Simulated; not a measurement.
# TiO: tests of the settings, part 2 of 2

This session on TiO sets out to see how the mixing step moves the results.

DFT PBEsol, scalar-relativistic, plane waves, PAW.

### 5 Mixing step set to 0.6

Input file input.yaml:

```yaml
crystal:
  lattice:
    - [4.989087772, 0.0, 0.0]
    - [-2.494543886, 4.3206767523, 0.0]
    - [0.0, 0.0, 2.87331344]
  atoms:
    - { symbol: Ti, position: [0.6666666667, 0.3333333333, 0.5] }
    - { symbol: Ti, position: [0.3333333333, 0.6666666667, 0.5] }
    - { symbol: Ti, position: [0.0, 0.0, 0.0] }
    - { symbol: O, position: [0.60555924, 0.60555924, 0.0] }
    - { symbol: O, position: [0.39444076, 0.0, 0.0] }
    - { symbol: O, position: [0.0, 0.39444076, 0.0] }
basis:
  ecutwfc: 420
kpoints:
  mp_grid: { grid: [12, 12, 12] }
hamiltonian:
  xc: pbesol
scf:
  occupations: { method: gaussian, width: 0.1 }
  mixing: { beta: 0.6 }
  max_iter: 120
  lower_state_search: "off"
  initial_density: { chi_scale: 0, normalization: atom }
output:
  forces: true
  stress: true
  eigenvalues: true
```

On the command line:

```sh
$ dft run input.yaml --threads 1 --pin off --max-ram 2560MiB --backend cpu --events-out ev --progress --plain --runs-dir out
```

Output:

```text
Warning: RAYON_NUM_THREADS=1 ignored (pool sized by the plan → 1); use --threads N
[... 7 set-up lines as earlier in the session ...]
Crystal: 6 atoms, lattice volume = 61.938 Å³
Basis set: ecut = 420 eV, 1251 PW (Γ), exchange–correlation on 72×72×40 points (8 copies of the dense FFT grid, shifted against one another)
Bands: 33, of which v1, the nominal top of the filled ones, is band 27 counted from 1 (26 counted from 0)
[... 2 set-up lines as earlier in the session ...]
k-points: 133 of 1728 (time reversal used)
[... 10 set-up lines as earlier in the session ...]
SCF iter   1: F=—  HF=-9116.669949 eV  |F-HF|=—  |Δ(HF+E_count)|=         —  Δρ=1.55e-1  dr2=1.57e1  ethr=3.10e-3  ⟨swp⟩=4.1  Hψ=17020  notcnv=0
preconditioner: auto → Kerker (q_TF=auto, 2.667 Å⁻¹)  [metal: Δε(μ)=0.017 eV  Ē_g=11.857 eV  σ=0.100 eV  W_gap=0.10  n_scr=26 (ndim 8)  ℏωp=25.8 eV  f_vac=0.000  D(μ)=0.56/eV (n_scr^D=0)]
SCF iter   2: F=—  HF=-9113.083328 eV  |F-HF|=—  |Δ(HF+E_count)|=    3.59e0  Δρ=6.82e-2  dr2=1.45e0  ethr=3.10e-3  ⟨swp⟩=3.8  Hψ=10573  notcnv=0  defer=196
SCF iter   3: F=—  HF=-9112.851256 eV  |F-HF|=—  |Δ(HF+E_count)|=   2.32e-1  Δρ=2.60e-2  dr2=3.30e-1  ethr=2.68e-3  ⟨swp⟩=2.9  Hψ=7976  notcnv=0  defer=143
SCF iter   4: F=—  HF=-9112.832962 eV  |F-HF|=—  |Δ(HF+E_count)|=   1.83e-2  Δρ=1.81e-2  dr2=3.20e-1  ethr=6.12e-4  ⟨swp⟩=3.4  Hψ=6978  notcnv=0  defer=147
SCF iter   5: F=—  HF=-9112.804517 eV  |F-HF|=—  |Δ(HF+E_count)|=   2.84e-2  Δρ=4.05e-3  dr2=1.37e-2  ethr=5.93e-4  ⟨swp⟩=2.7  Hψ=5999  notcnv=0  defer=152
SCF iter   6: F=—  HF=-9112.803775 eV  |F-HF|=—  |Δ(HF+E_count)|=   7.42e-4  Δρ=2.55e-3  dr2=4.86e-3  ethr=2.54e-5  ⟨swp⟩=2.4  Hψ=7511  notcnv=0  defer=149
SCF iter   7: F=—  HF=-9112.803018 eV  |F-HF|=—  |Δ(HF+E_count)|=   7.57e-4  Δρ=1.02e-3  dr2=7.83e-4  ethr=8.99e-6  ⟨swp⟩=2.0  Hψ=5454  notcnv=0  defer=149
SCF iter   8: F=—  HF=-9112.802865 eV  |F-HF|=—  |Δ(HF+E_count)|=   1.53e-4  Δρ=1.09e-4  dr2=1.04e-5  ethr=1.45e-6  ⟨swp⟩=2.0  Hψ=5815  notcnv=0  defer=149
SCF iter   9: F=—  HF=-9112.802764 eV  |F-HF|=—  |Δ(HF+E_count)|=   1.02e-4  Δρ=2.09e-5  dr2=3.25e-7  ethr=1.92e-8  ⟨swp⟩=2.2  Hψ=6201  notcnv=0  defer=149
SCF iter  10: F=-9112.802763 eV  HF=-9112.802763 eV  |F-HF|=1.79e-8  |Δ(HF+E_count)|=   6.03e-8  Δρ=5.08e-6  dr2=2.23e-8  ethr=1.85e-10  ⟨swp⟩=10.1  Hψ=18889  notcnv=0
SCF 1 converged in 10 iterations: F = -9112.802763 eV  dr2 = 2.23e-8
SCF converged after 10 iterations
Free energy (F): -9112.802763 eV
Harris-Foulkes:  -9112.802763 eV  (|F-HF|=1.79e-8)
Internal energy: -9112.799074 eV  (E = F + TS)
E sigma→0 (E₀):  -9112.800919 eV
Entropy (-TS):   -0.003690 eV (-0.615 meV/atom)
Fermi energy:    15.917394 eV
--- Per-component energies (eV) ---
  E_band       = -368.435471
  E_kinetic    = 1349.681443
  E_local      = -3004.087604  (includes V_loc(G=0)·N_el)
  E_nonlocal   = 170.475539
  E_hartree    = 1191.768261
  E_xc         = -512.686455
  E_vxc        = -650.641008  (∫ρ·V_xc dr)
  E_paw        = -3524.123835  (= ΣΔE_a)
  E_vpaw       = -617.409353  (= ΣTr[D̂ρ^β])
  E_aug_tail   = 0.007630  (compensation charges beyond the density's cutoff)
  E_ewald      = -4784.358070
  E_core_change = 0.524017  (= ΣΔE_core)
  E_smearing   = -0.003690  (= −TS)
  E_closure    = 0.000000  (closes the sum)
  Σ components = -9112.802763   (vs F -9112.802763, Δ=0.00e0)
--- Forces (eV/Å), atoms counted from 1 ---
  atom   1  Ti    -0.00000000     0.00000000     0.00000000
  atom   2  Ti     0.00000000    -0.00000000     0.00000000
  atom   3  Ti    -0.00000000    -0.00000000     0.00000000
  atom   4  O      0.01481277     0.02565647     0.00000000
  atom   5  O     -0.02962554     0.00000000     0.00000000
  atom   6  O      0.01481277    -0.02565647     0.00000000
  max |Σ_I F_I| component: 6.77e-17 eV/Å
--- Stress (GPa, compression-positive) ---
       -5.101306      -0.000000       0.000000
        0.000000      -5.101306       0.000000
        0.000000       0.000000      -7.078793
  P = ⅓ Tr σ = -5.7605 GPa (-57.605 kbar)
--- Band table (eV; the first three rows and the last of 133) ---
  k-point 0: bands = ["-42.1529", "-42.0714", "-41.5964", "-18.7274", "-18.7274", "-18.4291", "-18.4291", "-18.4195", "-18.3279", "-18.1169", "-18.1169", "-17.5408", "-6.1093", "-4.5426", "-4.5426", "6.5714", "8.2566", "8.2566", "9.2024", "9.2024", "9.3393", "10.0293", "10.0293", "10.3572", "12.4694", "15.0586", "15.0648", "15.0648", "16.1854", "16.1854", "16.6682", "16.6682", "17.0732"]
  k-point 1: bands = ["-42.1489", "-42.0678", "-41.5935", "-18.7177", "-18.7177", "-18.4629", "-18.4216", "-18.4216", "-18.3609", "-18.1178", "-18.1178", "-17.5678", "-6.0366", "-4.5575", "-4.5575", "6.6923", "8.2026", "8.2026", "9.1479", "9.1479", "9.3786", "9.9713", "10.0017", "10.0017", "12.8568", "14.9557", "14.9557", "15.2201", "16.3500", "16.3500", "16.7361", "16.7361", "17.1266"]
  k-point 2: bands = ["-42.1377", "-42.0580", "-41.5854", "-18.6911", "-18.6911", "-18.5796", "-18.4503", "-18.4001", "-18.4001", "-18.1208", "-18.1208", "-17.6411", "-5.8368", "-4.5986", "-4.5986", "7.0276", "8.0529", "8.0529", "8.9980", "8.9980", "9.0880", "9.6046", "9.9484", "9.9484", "13.6628", "14.7550", "14.7550", "15.6885", "16.6147", "16.6147", "16.8369", "16.8369", "17.2777"]
  k-point 132: bands = ["-42.0548", "-42.0548", "-41.5522", "-18.9424", "-18.9424", "-18.6291", "-18.4347", "-18.4347", "-18.2503", "-18.1385", "-18.1385", "-17.9188", "-4.9619", "-4.7502", "-4.7502", "7.5100", "7.5100", "7.8519", "7.8519", "8.1598", "8.3284", "8.9687", "10.2047", "10.2047", "14.4372", "14.4372", "14.4499", "17.1506", "17.1506", "17.2817", "17.2817", "17.3503", "17.5217"]
```

Wall time 33 s (1 thread of Intel Xeon at 2.70GHz, shared host); peak memory 0.47 GiB.

This run gives -1518.8002 eV/atom at zero smearing, pressure -5.76 GPa, largest force 0.030 eV/Å and no gap on the mesh.

### 6 Mixing step: 0.8

Edit input.yaml of step 5 so:

```diff
@@ -20,3 +20,3 @@
   occupations: { method: gaussian, width: 0.1 }
-  mixing: { beta: 0.6 }
+  mixing: { beta: 0.8 }
   max_iter: 120
```

On the command line:

```sh
$ dft run input.yaml --threads 1 --pin off --max-ram 2560MiB --backend cpu --events-out ev --progress --plain --runs-dir out
```

Output:

```text
Warning: RAYON_NUM_THREADS=1 ignored (pool sized by the plan → 1); use --threads N
[... 7 set-up lines as earlier in the session ...]
Crystal: 6 atoms, lattice volume = 61.938 Å³
Basis set: ecut = 420 eV, 1251 PW (Γ), exchange–correlation on 72×72×40 points (8 copies of the dense FFT grid, shifted against one another)
Bands: 33, of which v1, the nominal top of the filled ones, is band 27 counted from 1 (26 counted from 0)
[... 2 set-up lines as earlier in the session ...]
k-points: 133 of 1728 (time reversal used)
[... 10 set-up lines as earlier in the session ...]
SCF iter   1: F=—  HF=-9116.669949 eV  |F-HF|=—  |Δ(HF+E_count)|=         —  Δρ=1.55e-1  dr2=1.57e1  ethr=3.10e-3  ⟨swp⟩=4.1  Hψ=17020  notcnv=0
preconditioner: auto → Kerker (q_TF=auto, 2.667 Å⁻¹)  [metal: Δε(μ)=0.017 eV  Ē_g=11.857 eV  σ=0.100 eV  W_gap=0.10  n_scr=26 (ndim 8)  ℏωp=25.8 eV  f_vac=0.000  D(μ)=0.56/eV (n_scr^D=0)]
SCF iter   2: F=—  HF=-9114.422131 eV  |F-HF|=—  |Δ(HF+E_count)|=    2.25e0  Δρ=1.37e-1  dr2=8.48e0  ethr=3.10e-3  ⟨swp⟩=4.0  Hψ=12373  notcnv=0  defer=195
SCF iter   3: F=—  HF=-9112.895359 eV  |F-HF|=—  |Δ(HF+E_count)|=    1.53e0  Δρ=2.91e-2  dr2=6.25e-1  ethr=3.10e-3  ⟨swp⟩=3.2  Hψ=9865  notcnv=0  defer=122
SCF iter   4: F=—  HF=-9112.845787 eV  |F-HF|=—  |Δ(HF+E_count)|=   4.96e-2  Δρ=2.04e-2  dr2=4.33e-1  ethr=1.16e-3  ⟨swp⟩=3.0  Hψ=6659  notcnv=0  defer=155
SCF iter   5: F=—  HF=-9112.809215 eV  |F-HF|=—  |Δ(HF+E_count)|=   3.66e-2  Δρ=7.64e-3  dr2=5.48e-2  ethr=8.01e-4  ⟨swp⟩=3.1  Hψ=6253  notcnv=0  defer=154
SCF iter   6: F=—  HF=-9112.803167 eV  |F-HF|=—  |Δ(HF+E_count)|=   6.05e-3  Δρ=1.62e-3  dr2=1.94e-3  ethr=1.01e-4  ⟨swp⟩=2.0  Hψ=6220  notcnv=0  defer=144
SCF iter   7: F=—  HF=-9112.802921 eV  |F-HF|=—  |Δ(HF+E_count)|=   2.46e-4  Δρ=7.13e-4  dr2=3.76e-4  ethr=3.60e-6  ⟨swp⟩=2.0  Hψ=5753  notcnv=0  defer=143
SCF iter   8: F=—  HF=-9112.802863 eV  |F-HF|=—  |Δ(HF+E_count)|=   5.83e-5  Δρ=1.21e-4  dr2=1.44e-5  ethr=6.95e-7  ⟨swp⟩=2.0  Hψ=5732  notcnv=0  defer=143
SCF iter   9: F=—  HF=-9112.802764 eV  |F-HF|=—  |Δ(HF+E_count)|=   9.96e-5  Δρ=2.60e-5  dr2=6.05e-7  ethr=2.66e-8  ⟨swp⟩=2.0  Hψ=5745  notcnv=0  defer=143
SCF iter  10: F=-9112.802763 eV  HF=-9112.802763 eV  |F-HF|=3.81e-8  |Δ(HF+E_count)|=   7.04e-8  Δρ=6.53e-6  dr2=4.26e-8  ethr=1.85e-10  ⟨swp⟩=10.6  Hψ=18812  notcnv=0
SCF 1 converged in 10 iterations: F = -9112.802763 eV  dr2 = 4.26e-8
SCF converged after 10 iterations
Free energy (F): -9112.802763 eV
Harris-Foulkes:  -9112.802763 eV  (|F-HF|=3.81e-8)
Internal energy: -9112.799074 eV  (E = F + TS)
E sigma→0 (E₀):  -9112.800918 eV
Entropy (-TS):   -0.003690 eV (-0.615 meV/atom)
Fermi energy:    15.917370 eV
--- Per-component energies (eV) ---
  E_band       = -368.435443
  E_kinetic    = 1349.680824
  E_local      = -3004.086783  (includes V_loc(G=0)·N_el)
  E_nonlocal   = 170.475533
  E_hartree    = 1191.767949
  E_xc         = -512.686271
  E_vxc        = -650.640770  (∫ρ·V_xc dr)
  E_paw        = -3524.123903  (= ΣΔE_a)
  E_vpaw       = -617.409282  (= ΣTr[D̂ρ^β])
  E_aug_tail   = 0.007630  (compensation charges beyond the density's cutoff)
  E_ewald      = -4784.358070
  E_core_change = 0.524017  (= ΣΔE_core)
  E_smearing   = -0.003690  (= −TS)
  E_closure    = 0.000000  (closes the sum)
  Σ components = -9112.802763   (vs F -9112.802763, Δ=0.00e0)
--- Forces (eV/Å), atoms counted from 1 ---
  atom   1  Ti     0.00000000     0.00000000     0.00000000
  atom   2  Ti     0.00000000    -0.00000000     0.00000000
  atom   3  Ti    -0.00000000    -0.00000000     0.00000000
  atom   4  O      0.01482730     0.02568164     0.00000000
  atom   5  O     -0.02965460     0.00000000     0.00000000
  atom   6  O      0.01482730    -0.02568164     0.00000000
  max |Σ_I F_I| component: 7.29e-17 eV/Å
--- Stress (GPa, compression-positive) ---
       -5.101248      -0.000000       0.000000
        0.000000      -5.101248       0.000000
        0.000000       0.000000      -7.079108
  P = ⅓ Tr σ = -5.7605 GPa (-57.605 kbar)
--- Band table (eV; the first three rows and the last of 133) ---
  k-point 0: bands = ["-42.1529", "-42.0715", "-41.5965", "-18.7275", "-18.7275", "-18.4292", "-18.4292", "-18.4195", "-18.3279", "-18.1170", "-18.1170", "-17.5408", "-6.1092", "-4.5426", "-4.5426", "6.5715", "8.2566", "8.2566", "9.2025", "9.2025", "9.3393", "10.0294", "10.0294", "10.3573", "12.4694", "15.0586", "15.0648", "15.0648", "16.1854", "16.1854", "16.6682", "16.6682", "17.0732"]
  k-point 1: bands = ["-42.1489", "-42.0679", "-41.5935", "-18.7178", "-18.7178", "-18.4629", "-18.4216", "-18.4216", "-18.3609", "-18.1178", "-18.1178", "-17.5679", "-6.0366", "-4.5574", "-4.5574", "6.6924", "8.2027", "8.2027", "9.1479", "9.1479", "9.3787", "9.9713", "10.0017", "10.0017", "12.8567", "14.9556", "14.9556", "15.2201", "16.3500", "16.3500", "16.7361", "16.7361", "17.1266"]
  k-point 2: bands = ["-42.1378", "-42.0580", "-41.5854", "-18.6912", "-18.6912", "-18.5797", "-18.4503", "-18.4001", "-18.4001", "-18.1209", "-18.1209", "-17.6411", "-5.8368", "-4.5985", "-4.5985", "7.0276", "8.0529", "8.0529", "8.9981", "8.9981", "9.0880", "9.6046", "9.9485", "9.9485", "13.6627", "14.7550", "14.7550", "15.6885", "16.6147", "16.6147", "16.8369", "16.8369", "17.2777"]
  k-point 132: bands = ["-42.0548", "-42.0548", "-41.5522", "-18.9424", "-18.9424", "-18.6291", "-18.4347", "-18.4347", "-18.2504", "-18.1385", "-18.1385", "-17.9189", "-4.9618", "-4.7501", "-4.7501", "7.5100", "7.5100", "7.8519", "7.8519", "8.1598", "8.3285", "8.9687", "10.2047", "10.2047", "14.4372", "14.4372", "14.4498", "17.1506", "17.1506", "17.2817", "17.2817", "17.3503", "17.5217"]
```

Run time: 27 s. Hardware: 1 thread of Intel Xeon at 2.70GHz, shared host; peak memory 0.47 GiB.

This run gives -1518.8002 eV/atom at zero smearing, pressure -5.76 GPa, largest force 0.030 eV/Å and no gap on the mesh.

### 7 Mixing step: 1

Edit input.yaml of step 6 so:

```diff
@@ -20,3 +20,3 @@
   occupations: { method: gaussian, width: 0.1 }
-  mixing: { beta: 0.8 }
+  mixing: { beta: 1.0 }
   max_iter: 120
```

On the command line:

```sh
$ dft run input.yaml --threads 1 --pin off --max-ram 2560MiB --backend cpu --events-out ev --progress --plain --runs-dir out
```

Output:

```text
Warning: RAYON_NUM_THREADS=1 ignored (pool sized by the plan → 1); use --threads N
[... 7 set-up lines as earlier in the session ...]
Crystal: 6 atoms, lattice volume = 61.938 Å³
Basis set: ecut = 420 eV, 1251 PW (Γ), exchange–correlation on 72×72×40 points (8 copies of the dense FFT grid, shifted against one another)
Bands: 33, of which v1, the nominal top of the filled ones, is band 27 counted from 1 (26 counted from 0)
[... 2 set-up lines as earlier in the session ...]
k-points: 133 of 1728 (time reversal used)
[... 10 set-up lines as earlier in the session ...]
SCF iter   1: F=—  HF=-9116.669949 eV  |F-HF|=—  |Δ(HF+E_count)|=         —  Δρ=1.55e-1  dr2=1.57e1  ethr=3.10e-3  ⟨swp⟩=4.1  Hψ=17020  notcnv=0
preconditioner: auto → Kerker (q_TF=auto, 2.667 Å⁻¹)  [metal: Δε(μ)=0.017 eV  Ē_g=11.857 eV  σ=0.100 eV  W_gap=0.10  n_scr=26 (ndim 8)  ℏωp=25.8 eV  f_vac=0.000  D(μ)=0.56/eV (n_scr^D=0)]
SCF iter   2: F=—  HF=-9117.243448 eV  |F-HF|=—  |Δ(HF+E_count)|=   5.73e-1  Δρ=2.19e-1  dr2=2.47e1  ethr=3.10e-3  ⟨swp⟩=4.2  Hψ=12597  notcnv=0  defer=172
SCF iter   3: F=—  HF=-9112.962914 eV  |F-HF|=—  |Δ(HF+E_count)|=    4.28e0  Δρ=5.03e-2  dr2=7.66e-1  ethr=3.10e-3  ⟨swp⟩=3.7  Hψ=10522  notcnv=0  defer=102
SCF iter   4: F=—  HF=-9112.861478 eV  |F-HF|=—  |Δ(HF+E_count)|=   1.01e-1  Δρ=2.35e-2  dr2=5.97e-1  ethr=1.42e-3  ⟨swp⟩=3.1  Hψ=8427  notcnv=0  defer=143
SCF iter   5: F=—  HF=-9112.830870 eV  |F-HF|=—  |Δ(HF+E_count)|=   3.06e-2  Δρ=1.40e-2  dr2=1.48e-1  ethr=1.11e-3  ⟨swp⟩=3.3  Hψ=7036  notcnv=0  defer=142
SCF iter   6: F=—  HF=-9112.803268 eV  |F-HF|=—  |Δ(HF+E_count)|=   2.76e-2  Δρ=2.01e-3  dr2=3.11e-3  ethr=2.74e-4  ⟨swp⟩=2.1  Hψ=6486  notcnv=0  defer=141
SCF iter   7: F=—  HF=-9112.803000 eV  |F-HF|=—  |Δ(HF+E_count)|=   2.69e-4  Δρ=1.08e-3  dr2=8.74e-4  ethr=5.75e-6  ⟨swp⟩=2.1  Hψ=6170  notcnv=0  defer=141
SCF iter   8: F=—  HF=-9112.802874 eV  |F-HF|=—  |Δ(HF+E_count)|=   1.26e-4  Δρ=3.01e-4  dr2=6.00e-5  ethr=1.62e-6  ⟨swp⟩=2.0  Hψ=5547  notcnv=0  defer=141
SCF iter   9: F=—  HF=-9112.802764 eV  |F-HF|=—  |Δ(HF+E_count)|=   1.10e-4  Δρ=4.80e-5  dr2=1.68e-6  ethr=1.11e-7  ⟨swp⟩=2.0  Hψ=5822  notcnv=0  defer=141
SCF iter  10: F=-9112.802763 eV  HF=-9112.802764 eV  |F-HF|=8.18e-8  |Δ(HF+E_count)|=   2.37e-7  Δρ=1.13e-5  dr2=8.96e-8  ethr=1.85e-10  ⟨swp⟩=8.9  Hψ=20372  notcnv=0
SCF 1 converged in 10 iterations: F = -9112.802763 eV  dr2 = 8.96e-8
SCF converged after 10 iterations
Free energy (F): -9112.802763 eV
Harris-Foulkes:  -9112.802764 eV  (|F-HF|=8.18e-8)
Internal energy: -9112.799074 eV  (E = F + TS)
E sigma→0 (E₀):  -9112.800919 eV
Entropy (-TS):   -0.003690 eV (-0.615 meV/atom)
Fermi energy:    15.917469 eV
--- Per-component energies (eV) ---
  E_band       = -368.432422
  E_kinetic    = 1349.681417
  E_local      = -3004.082062  (includes V_loc(G=0)·N_el)
  E_nonlocal   = 170.474153
  E_hartree    = 1191.763508
  E_xc         = -512.686942
  E_vxc        = -650.641649  (∫ρ·V_xc dr)
  E_paw        = -3524.122724  (= ΣΔE_a)
  E_vpaw       = -617.408148  (= ΣTr[D̂ρ^β])
  E_aug_tail   = 0.007630  (compensation charges beyond the density's cutoff)
  E_ewald      = -4784.358070
  E_core_change = 0.524017  (= ΣΔE_core)
  E_smearing   = -0.003690  (= −TS)
  E_closure    = 0.000000  (closes the sum)
  Σ components = -9112.802763   (vs F -9112.802763, Δ=0.00e0)
--- Forces (eV/Å), atoms counted from 1 ---
  atom   1  Ti     0.00000000     0.00000000     0.00000000
  atom   2  Ti     0.00000000    -0.00000000     0.00000000
  atom   3  Ti    -0.00000000    -0.00000000     0.00000000
  atom   4  O      0.01478677     0.02561143     0.00000000
  atom   5  O     -0.02957353     0.00000000     0.00000000
  atom   6  O      0.01478677    -0.02561143     0.00000000
  max |Σ_I F_I| component: 6.42e-17 eV/Å
--- Stress (GPa, compression-positive) ---
       -5.101111      -0.000000       0.000000
        0.000000      -5.101111       0.000000
        0.000000       0.000000      -7.078338
  P = ⅓ Tr σ = -5.7602 GPa (-57.602 kbar)
--- Band table (eV; the first three rows and the last of 133) ---
  k-point 0: bands = ["-42.1527", "-42.0713", "-41.5963", "-18.7273", "-18.7273", "-18.4290", "-18.4290", "-18.4193", "-18.3278", "-18.1168", "-18.1168", "-17.5407", "-6.1093", "-4.5427", "-4.5427", "6.5714", "8.2565", "8.2565", "9.2024", "9.2024", "9.3392", "10.0293", "10.0293", "10.3572", "12.4694", "15.0587", "15.0649", "15.0649", "16.1855", "16.1855", "16.6683", "16.6683", "17.0733"]
  k-point 1: bands = ["-42.1487", "-42.0677", "-41.5933", "-18.7176", "-18.7176", "-18.4627", "-18.4214", "-18.4214", "-18.3608", "-18.1176", "-18.1176", "-17.5677", "-6.0367", "-4.5575", "-4.5575", "6.6923", "8.2026", "8.2026", "9.1479", "9.1479", "9.3786", "9.9712", "10.0017", "10.0017", "12.8568", "14.9557", "14.9557", "15.2202", "16.3501", "16.3501", "16.7362", "16.7362", "17.1267"]
  k-point 2: bands = ["-42.1376", "-42.0578", "-41.5853", "-18.6910", "-18.6910", "-18.5795", "-18.4502", "-18.4000", "-18.4000", "-18.1207", "-18.1207", "-17.6409", "-5.8369", "-4.5986", "-4.5986", "7.0275", "8.0529", "8.0529", "8.9980", "8.9980", "9.0879", "9.6045", "9.9484", "9.9484", "13.6628", "14.7551", "14.7551", "15.6886", "16.6148", "16.6148", "16.8370", "16.8370", "17.2778"]
  k-point 132: bands = ["-42.0546", "-42.0546", "-41.5520", "-18.9423", "-18.9423", "-18.6290", "-18.4345", "-18.4345", "-18.2502", "-18.1383", "-18.1383", "-17.9187", "-4.9619", "-4.7502", "-4.7502", "7.5099", "7.5099", "7.8519", "7.8519", "8.1598", "8.3284", "8.9687", "10.2047", "10.2047", "14.4373", "14.4373", "14.4499", "17.1507", "17.1507", "17.2818", "17.2818", "17.3504", "17.5218"]
```

Run time: 34 s. Hardware: 1 thread of Intel Xeon at 2.70GHz, shared host; peak memory 0.47 GiB.

This run gives -1518.8002 eV/atom at zero smearing, pressure -5.76 GPa, largest force 0.030 eV/Å and no gap on the mesh.

### 8 The sweep of the mixing step side by side

All start from plain superposed atomic densities.

| mixing step | converged | SCF cycles | energy above the lowest (meV/atom) | CPU time |
| --- | --- | --- | --- | --- |
| 0.02 | yes | 11 | 0.00 | 34 s |
| 0.4 | yes | 10 | 0.00 | 29 s |
| 0.6 | yes | 10 | 0.00 | 33 s |
| 0.8 | yes | 10 | 0.00 | 27 s |
| 1 | yes | 10 | 0.00 | 34 s |

The times were taken beside other jobs on the same host; read them as orders of magnitude.

Residual dr2 (eV) at cycles 1, 3, 5 and 9:

| mixing step | 1 | 3 | 5 | 9 |
| --- | --- | --- | --- | --- |
| 0.02 | 1.6e+01 | 3.6e-01 | 3.0e-01 | 1.6e-05 |
| 0.4 | 1.6e+01 | 2.1e-01 | 4.2e-03 | 2.2e-07 |
| 0.6 | 1.6e+01 | 3.3e-01 | 1.4e-02 | 3.3e-07 |
| 0.8 | 1.6e+01 | 6.2e-01 | 5.5e-02 | 6.1e-07 |
| 1 | 1.6e+01 | 7.7e-01 | 1.5e-01 | 1.7e-06 |

### 9 Results

What follows sums up all 2 parts.

```
                  quantity                        value
fewest cycles, mixing step  10 with 0.4, 0.6, 0.8 and 1
```

Cycles by mixing step: 10 for 0.4, 0.6, 0.8 and 1, up to 11 for 0.02. A difference of one cycle can be an accident of the threshold. The converged energies agree, as they must where the state is the same. The default mixer learns its step from the history of residuals, so the typed step mostly sets the first cycles. The final runs have no spin polarisation, so a magnetic state may lie lower.
